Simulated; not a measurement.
**F₃H₂NbO₂: reading failed and doubtful runs**

4 inputs were typed for F₃H₂NbO₂. Each is run as it stands; the log then has to tell whether the result can be used.

Program: an electronic-structure code, Gaussian basis. Level of theory: the settings change from run to run. These are calculated values, not measurements.

### Step 1. The molecule

An earlier PBE0-D4 in a triple-zeta def2 set relaxation fixed the geometry. Nb takes a core potential in def2 sets; no spin-orbit term is included.

8 atoms, charge 0, spin multiplicity 1.

Atoms are counted from 1 here; the program's logs count them from 0.

Bond lengths: O1–Nb2 1.872 Å, O1–H7 0.955 Å, Nb2–O3 1.867 Å, Nb2–F4 1.860 Å, Nb2–F5 1.872 Å, Nb2–F6 1.859 Å, O3–H8 0.961 Å. Angles: Nb2–O1–H7 161.9°, O1–Nb2–O3 95.5°, O1–Nb2–F4 89.5°, O1–Nb2–F5 171.7°, O1–Nb2–F6 89.9°, O3–Nb2–F4 116.6°, O3–Nb2–F5 92.8°, O3–Nb2–F6 116.3°, F4–Nb2–F5 86.4°, F4–Nb2–F6 127.0°, F5–Nb2–F6 86.8°, Nb2–O3–H8 124.8°.

### Step 2. Attempt 1

File in.yaml:

```yaml
crystal:
  periodic: [false, false, false]
  atoms:
    - {symbol: O, position_ang: [-0.288367, -1.042844, 1.010541]}
    - {symbol: Nb, position_ang: [-0.167502, 0.428360, -0.177404]}
    - {symbol: O, position_ang: [1.306770, -0.166449, -0.979769]}
    - {symbol: F, position_ang: [-1.801649, -0.064831, -0.972831]}
    - {symbol: F, position_ang: [-0.251690, 1.881918, -1.157966]}
    - {symbol: F, position_ang: [0.052878, 1.569585, 1.336101]}
    - {symbol: H, position_ang: [-0.645477, -1.676241, 1.638954]}
    - {symbol: H, position_ang: [1.824235, -0.976731, -0.832190]}
basis:
  gaussian: {orbitals: def2-TZVP, fitting: {mean_field: cc-pVTZ-jkfit}}
hamiltonian: {xc: {name: B3LYP5}}
```

The run is started by

```sh
$ dft run in.yaml --threads 4 --pin off --events-out ev --progress --plain --max-ram 10444MiB
```

The log of the run:

```text
Functional definition: B3LYP5
  name "B3LYP5"
  cite "Stephens, Devlin, Chabalowski & Frisch, J. Phys. Chem. 98, 11623 (1994) doi:10.1021/j100096a001"
  cite "Becke, Phys. Rev. A 38, 3098 (1988) doi:10.1103/PhysRevA.38.3098"
  cite "Lee, Yang & Parr, Phys. Rev. B 37, 785 (1988) doi:10.1103/PhysRevB.37.785"
  cite "Vosko, Wilk & Nusair, Can. J. Phys. 58, 1200 (1980) doi:10.1139/p80-159"
  parameter a0 = 0.2
  parameter ax = 0.72
  parameter ac = 0.81
  exchange = (1 - a0 - ax)*slater_x + ax*b88_x + a0*exact_x
  correlation = (1 - ac)*vwn5_c + ac*lyp_c
Error: <dir> the basis set cc-pVTZ-JKFIT has no functions for Nb
```

Wall time 0.1 s (4 threads of Intel Xeon 6975P-C, shared host).

Diagnosis: The program refused the input. The fitting set named has no entry for an element of this molecule. Cure: leave the fitting key out, or name a set that covers all elements and suits the basis. Its coordinates are also moved off the relaxed structure.

### Step 3. Attempt 2

File in.yaml:

```yaml
crystal:
  periodic: [false, false, false]
  atoms:
    - {symbol: O, position_ang: [-0.327421, -1.127342, 1.041211]}
    - {symbol: Nb, position_ang: [-0.183633, 0.435501, -0.142172]}
    - {symbol: O, position_ang: [1.446942, -0.165051, -1.049422]}
    - {symbol: F, position_ang: [-1.879135, -0.060404, -0.974804]}
    - {symbol: F, position_ang: [-0.284069, 2.083307, -1.208154]}
    - {symbol: F, position_ang: [0.067977, 1.587160, 1.413289]}
    - {symbol: H, position_ang: [-0.674513, -1.785112, 1.713262]}
    - {symbol: H, position_ang: [1.930662, -1.028120, -0.851695]}
basis:
  gaussian: {orbitals: def2-TZVPD, final_grid: {core_spheres: 8, valence_spheres: 7, degree: 23}}
total_charge: -1
magnetization: {spin_polarized: true, initial_magnetization: 1}
hamiltonian: {xc: {name: wB97M-V}}
scf: {lower_state_search: full}
charge: 1
output: {forces: true}
```

Same command.

The log of the run:

```text
Error: YAML parse error: error: line 18 column 1: unknown field `charge`, expected one of crystal, accuracy, basis, kpoints, hamiltonian, magnetization, projection, total_charge, correlation, batch, efield, external_charges, scf, relax, neb, saddle, md, ramp, phonons, dielectric, real_time, elastic, magnetic_configurations, gw, evaluate, workflow, output, checkpoint, execution
  --> <input>:18:1
   |
16 | hamiltonian: {xc: {name: wB97M-V}}
17 | scf: {lower_state_search: full}
18 | charge: 1
   | ^ unknown field `charge`, expected one of crystal, accuracy, basis, kpoints, hamiltonian, magnetization, projection, total_charge, correlation, batch, efield, external_charges, scf, relax, neb, saddle, md, ramp, phonons, dielectric, real_time, elastic, magnetic_configurations, gw, evaluate, workflow, output, checkpoint, execution
19 | output: {forces: true}
   |
```

Wall time 0.05 s (4 threads of Intel Xeon 6975P-C, shared host).

**Diagnosis.** Refused before any calculation. The input holds a key that doesn't belong there. It also asks for charge -1 and multiplicity 2, another species or state than the molecule above. Its coordinates are also moved off the relaxed structure. To mend it, remove the key, or spell it as the input reference has it, and set charge and spin to those of the species named.

### Step 4. Attempt 3

File in.yaml:

```yaml
crystal:
  periodic: [false, false, false]
  atoms:
    - {symbol: O, position_ang: [-0.254942, -1.026951, 0.906377]}
    - {symbol: Nb, position_ang: [-0.189020, 0.378538, -0.100804]}
    - {symbol: O, position_ang: [1.424812, -0.054543, -1.043212]}
    - {symbol: F, position_ang: [-1.914785, -0.100183, -0.999156]}
    - {symbol: F, position_ang: [-0.276380, 1.880959, -1.303567]}
    - {symbol: F, position_ang: [0.054816, 1.458445, 1.331226]}
    - {symbol: H, position_ang: [-0.699516, -1.825623, 1.592715]}
    - {symbol: H, position_ang: [1.931308, -0.958556, -0.684522]}
basis:
  gaussian: {orbitals: def2-SVPD}
magnetization: {spin_polarized: true, initial_magnetization: 1}
hamiltonian: {xc: {name: wB97X-V}}
output: {forces: true}
```

Launched as before.

The log of the run:

```text
Error: a molecule whose nuclei and cores have a total charge of 58 cannot have a net charge of 0 together with 1 unpaired electrons
```

Wall time 0.05 s (4 threads of Intel Xeon 6975P-C, shared host).

**Diagnosis.** Refused before any calculation. The number of unpaired electrons doesn't fit the electron count. Its coordinates are also moved off the relaxed structure. Cure: make charge and initial_magnetization agree: an even electron count takes an even number of unpaired electrons.

### Step 5. Attempt 4

File in.yaml:

```yaml
crystal:
  periodic: [false, false, false]
  atoms:
    - {symbol: O, position_ang: [-0.585839, -2.373737, 2.188549]}
    - {symbol: Nb, position_ang: [-0.281787, 0.870724, -0.352068]}
    - {symbol: O, position_ang: [3.097352, -0.306359, -2.185557]}
    - {symbol: F, position_ang: [-3.976879, -0.129243, -2.091384]}
    - {symbol: F, position_ang: [-0.608795, 4.354606, -2.618728]}
    - {symbol: F, position_ang: [0.113709, 3.440604, 2.974270]}
    - {symbol: H, position_ang: [-1.335725, -3.822431, 3.560939]}
    - {symbol: H, position_ang: [3.972229, -2.130380, -1.702775]}
basis:
  gaussian: {orbitals: def2-mTZVPP}
hamiltonian: {xc: {name: PBEsol}, dispersion: d4}
```

Same command.

The log of the run:

```text
Functional definition: PBEsol
  name "PBEsol"
  cite "Perdew et al., Phys. Rev. Lett. 100, 136406 (2008) doi:10.1103/PhysRevLett.100.136406"
  cite "Perdew, Burke & Ernzerhof, Phys. Rev. Lett. 77, 3865 (1996) doi:10.1103/PhysRevLett.77.3865"
  parent pbesol
  exchange = pbesol_x
  correlation = pbesol_c
1179 factors; their error is unknown
mean field evaluation 1: about -13639.1559 eV, gradient 1.6e2 eV
mean field evaluation 2: about -10668.5180 eV, gradient 7.8e2 eV
mean field evaluation 4: about -12440.9196 eV, gradient 5.0e2 eV
mean field evaluation 8: about -13748.0608 eV, gradient 1.8e1 eV
mean field evaluation 16: about -13751.2176 eV, gradient 1.0e-1 eV
mean field evaluation 32: about -13751.2177 eV, gradient 4.6e-5 eV
mean field evaluation 64: about -13733.7452 eV, gradient 7.5e1 eV
mean field evaluation 96: about -13751.2078 eV, gradient 1.9e0 eV
mean field evaluation 128: about -13751.1250 eV, gradient 2.6e0 eV
mean field evaluation 160: about -13748.3905 eV, gradient 1.7e1 eV
mean field evaluation 192: about -13751.1991 eV, gradient 1.5e0 eV
mean field evaluation 224: about -13750.8307 eV, gradient 2.7e0 eV
mean field evaluation 256: about -13750.5144 eV, gradient 3.0e0 eV
mean field -13751.21771273 eV, -505.3479300326 hartree, gradient 8.6e-6 eV, S^2 0.000000; 10 other end points of the search recorded, 0 dependent functions left out
reference -13751.21778476 eV, -505.3479326797 hartree; 29, 29 occupied and 134, 134 virtual orbitals, 1179 factors
Total energy: -13751.25867340 eV, -505.3494353096 hartree
```

Run time: 14 s. Hardware: 4 threads of Intel Xeon 6975P-C, shared host; peak memory 0.29 GiB.

What is wrong: The run converged, but a converged run isn't a right one. The geometry is stretched to more than twice its size. The shortest distance is 2.08 Å (O3–H8), against 0.95 Å in the relaxed molecule. Its coordinates are also moved off the relaxed structure. Its energy is no property of the relaxed molecule. Cure: use the relaxed coordinates.

### Step 6. How the tries ended

| attempt | level | ended | cause | time |
| --- | --- | --- | --- | --- |
| 1 | B3LYP5/def2-TZVP | refused | the fitting set named has no entry for an element of this molecule | 0.1 s |
| 2 | wB97M-V/def2-TZVPD | refused | the input holds a key that doesn't belong there | 0.05 s |
| 3 | wB97X-V/def2-SVPD | refused | the number of unpaired electrons doesn't fit the electron count | 0.05 s |
| 4 | PBEsol/def2-mTZVPP | converged | the geometry is stretched to more than twice its size | 14 s |

**Reading.** 3 refused, 1 converged. A refusal costs next to no computing time. The dangerous case is the input that converges on a wrong geometry, charge, spin, basis or grid: often only a look at the input shows it.
